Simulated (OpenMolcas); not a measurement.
**CuF (fluorocopper) at M06-L/def2-SVPD**

Aim: a single-point energy of CuF (fluorocopper). 

Program for the calculation: OpenMolcas 26.06.

1 further run of the same task is left out (set aside as unsound or not needed).

**1. The system as given**

The species is CuF (2 atoms), meant as a singlet with charge 0. As SMILES, `[F][Cu]`. The shape is that of a PBE0-D4/def2-TZVP optimisation.

Bond lengths: F1–Cu2 1.765 Å.

**2. A single-point energy at M06-L/def2-SVPD**

input.xyz reads:

```xyz
2

F      0.751010    -0.268940     0.377080
Cu    -0.751010     0.268940    -0.377080
```

job.inp reads:

```
* CuF Kohn-Sham DFT

&gateway
 baslib = $CurrDir
 coord = input.xyz
 basis = def2-SVPD
 group = NoSym

&seward
 gridinput
 Grid=SG1Grid
 End of Grid

&scf
 ksdft = M06L
 prorbitals = 1 1
```

The basis set def2-SVPD is read from a file made from the Basis Set Exchange's data (not shown).

Launch:

```sh
export MOLCAS_MEM=1860
pymolcas job.inp > job.log
```

**Question.** What will come out? Wanted: total energy; dipole moment; HOMO energy; LUMO energy; HOMO–LUMO gap.

Answer, from the run:

Level: M06-L/def2-SVPD.

| quantity | value |
| --- | --- |
| total energy | -1739.96340 Eh |
| dipole moment | 5.49 D |
| HOMO energy | -5.26 eV |
| LUMO energy | -2.83 eV |
| HOMO–LUMO gap | 2.44 eV |

**Reading.** The measured dipole moment is 5.77 D (NIST CCCBDB); the computed value is 0.28 D (5 %) too low.

**Sources of the measured values.**

NIST CCCBDB quotes, for the gas: dipole moment 5.77 D.

Cost: the OpenMolcas run behind this (2 atoms in its input) took 3.6 s of wall time on one thread of Arm Neoverse V1. The host was shared, so the time is rough.
